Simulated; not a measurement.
# GeAsH3 (singlet): trial inputs and their diagnosis

3 inputs are run for GeAsH3 (singlet) as typed; the log has to tell whether the result can be used and what must change.

Program: an electronic-structure code, Gaussian basis. Level of theory: the settings change from run to run. These are calculated values, not measurements.

22 further runs of the same task are left out: 9 that didn't finish, 13 set aside as unsound or not needed. Runs told in other sessions of the task aren't counted.

## Step 1: What is computed

The geometry is a PBE0/def2-TZVP stationary point (not a proven minimum) of the parent state, kept for this charge and spin. No spin-orbit coupling is included. The filled d shell of Ge, As may be among the frozen orbitals whatever the setting's name suggests.

5 atoms, charge 0, spin multiplicity 1.

Atoms are counted from 1 here; the program's logs count them from 0.

Bond lengths: Ge1–As2 2.423 Å, Ge1–H3 1.552 Å, Ge1–H4 1.552 Å, As2–H5 1.526 Å. Angles: As2–Ge1–H3 109.8°, As2–Ge1–H4 109.8°, H3–Ge1–H4 106.6°, Ge1–As2–H5 93.8°.

## Step 2: Attempt 1

Input file in.yaml:

```yaml
crystal:
  periodic: [false, false, false]
  atoms:
    - {symbol: Ge, position_ang: [0.000000, -0.056595, 1.214134]}
    - {symbol: As, position_ang: [0.000000, 0.056163, -1.206338]}
    - {symbol: H, position_ang: [-1.244560, 0.682142, 1.773873]}
    - {symbol: H, position_ang: [1.244554, 0.682153, 1.773873]}
    - {symbol: H, position_ang: [0.000006, -1.460284, -1.378912]}
basis:
  gaussian: {orbitals: STO-3G}
magnetization: {spin_polarized: true, initial_magnetization: 0}
correlation: {method: ccsdt_q, electrons: all}
scf: {lower_state_search: light}
output: {forces: true}
```

Launch:

```console
$ dft run in.yaml --threads 1 --pin off --events-out ev --progress --plain --max-ram 2393MiB
```

The program printed:

```text
Functional definition: HF
  name "HF"
  cite "Fock, Z. Phys. 61, 126 (1930) doi:10.1007/BF01340294"
  parent pbe
  exchange = exact_x
  correlation = 0
502 factors; integrals over basis functions are off by at most 3.6e-8 eV
mean field evaluation 1: about -115989.3371 eV, gradient 1.4e1 eV
mean field evaluation 2: about -115989.3434 eV, gradient 1.4e1 eV
mean field evaluation 4: about -115992.0654 eV, gradient 1.4e0 eV
mean field evaluation 8: about -115992.1351 eV, gradient 5.2e-3 eV
mean field evaluation 16: about -115992.1773 eV, gradient 7.3e-1 eV
mean field evaluation 32: about -115992.2765 eV, gradient 1.8e0 eV
mean field evaluation 64: about -115995.1287 eV, gradient 1.6e-2 eV
mean field evaluation 96: about -115995.1287 eV, gradient 2.0e-2 eV
mean field evaluation 128: about -115989.9887 eV, gradient 8.1e-3 eV
mean field evaluation 160: about -115995.1287 eV, gradient 8.9e-4 eV
mean field evaluation 192: about -115989.9915 eV, gradient 1.1e-2 eV
mean field evaluation 224: about -115988.0867 eV, gradient 3.3e-1 eV
mean field evaluation 256: about -115986.2375 eV, gradient 1.9e-2 eV
mean field evaluation 288: about -115993.3322 eV, gradient 8.7e0 eV
mean field -115995.12872987 eV, -4262.7423565004 hartree, gradient 2.5e-6 eV, S^2 1.015832; 9 other end points of the search recorded, 0 dependent functions left out
determinant -115995.12872987 eV, -4262.7423565004 hartree, with singles and doubles -115997.17679320 eV, -4262.8176214397 hartree
determinant -115992.60224923 eV, -4262.6495100497 hartree, with singles and doubles -115994.89353269 eV, -4262.7337131638 hartree
determinant -115992.13509231 eV, -4262.6323423495 hartree, with singles and doubles -115995.00210445 eV, -4262.7377031023 hartree
reference -115995.12872987 eV, -4262.7423565004 hartree; 34, 34 occupied and 5, 5 virtual orbitals, 502 factors
Error: the run needs more than the 2.33 GiB of memory given, because the steps of its equations don't fit beside its arrays
refused for memory
```

Run time: 29 s. Hardware: 1 thread of Arm Neoverse V2, shared host; peak memory 7.8 GiB.

**Diagnosis.** The program refused it for memory. The method needs more than --max-ram allows. 

## Step 3: Attempt 2

Input file in.yaml:

```yaml
crystal:
  periodic: [false, false, false]
  atoms:
    - {symbol: Ge, position_ang: [0.000000, -0.056595, 1.214134]}
    - {symbol: As, position_ang: [0.000000, 0.056163, -1.206338]}
    - {symbol: H, position_ang: [-1.244560, 0.682142, 1.773873]}
    - {symbol: H, position_ang: [1.244554, 0.682153, 1.773873]}
    - {symbol: H, position_ang: [0.000006, -1.460284, -1.378912]}
basis:
  gaussian: {orbitals: 6-31G}
correlation: {active_space: {ras: {orbitals: [16, 0, 30], electrons: 29, max_holes: 2, max_particles: 2}, fixed_orbitals: true}}
scf: {lower_state_search: full}
output: {forces: true}
```

Launched as before.

The program printed:

```text
Functional definition: HF
  name "HF"
  cite "Fock, Z. Phys. 61, 126 (1930) doi:10.1007/BF01340294"
  parent pbe
  exchange = exact_x
  correlation = 0
600 factors; integrals over basis functions are off by at most 4.2e-4 eV
mean field evaluation 1: about -117292.9842 eV, gradient 1.7e1 eV
mean field evaluation 2: about -117293.0337 eV, gradient 1.7e1 eV
mean field evaluation 4: about -117294.5918 eV, gradient 2.3e0 eV
mean field evaluation 8: about -117294.6512 eV, gradient 1.5e-1 eV
mean field evaluation 16: about -117294.6354 eV, gradient 1.9e0 eV
mean field evaluation 32: about -117292.9842 eV, gradient 1.7e1 eV
mean field evaluation 64: about -117294.6549 eV, gradient 7.4e-2 eV
mean field -117294.65612390 eV, -4310.4991073800 hartree, gradient 1.7e-6 eV, S^2 0.000000; 7 other end points of the search recorded, 0 dependent functions left out
reference -117294.65612390 eV, -4310.4991073800 hartree; 34, 34 occupied and 30, 30 virtual orbitals, 600 factors
Error: 29 electrons in 46 orbitals form no window around the highest filled level of the reference
```

Run time: 2.7 s. Hardware: 1 thread of Arm Neoverse V2, shared host.

Diagnosis: The run stopped with an error. The electron count of the restricted space is wrong. Fix: count the correlated electrons again.

## Step 4: Attempt 3

Input file in.yaml:

```yaml
crystal:
  periodic: [false, false, false]
  atoms:
    - {symbol: Ge, position_ang: [0.000000, -0.056595, 1.214134]}
    - {symbol: As, position_ang: [0.000000, 0.056163, -1.206338]}
    - {symbol: H, position_ang: [-1.244560, 0.682142, 1.773873]}
    - {symbol: H, position_ang: [1.244554, 0.682153, 1.773873]}
    - {symbol: H, position_ang: [0.000006, -1.460284, -1.378912]}
basis:
  gaussian: {orbitals: cc-pVDZ}
correlation: {method: sc_nevpt2, electrons: valence, active_space: {window: {electrons: 2, orbitals: 2}}}
magnetization: {spin_polarized: true, initial_magnetization: 0}
```

The command is unchanged.

The program printed:

```text
Error: invalid value for `correlation.active_space`: it starts from restricted Hartree–Fock orbitals; set hamiltonian.xc: hf without magnetization.spin_polarized
```

It took 0.03 s on 1 thread of Arm Neoverse V2, shared host.

**Diagnosis.** The run was refused. An active space is asked on unrestricted orbitals. Fix: drop spin_polarized: true.

## Step 5: How the runs ended

| attempt | level | ended | cause | time |
| --- | --- | --- | --- | --- |
| 1 | CCSDT(Q) on UHF/STO-3G | out of memory | the method needs more than --max-ram allows | 29 s |
| 2 | CISD/6-31G | stopped by an error | the electron count of the restricted space is wrong | 2.7 s |
| 3 | NEVPT2(2,2)/cc-pVDZ | refused | an active space is asked on unrestricted orbitals | 0.03 s |

1 out of memory, 1 stopped by an error, 1 refused.
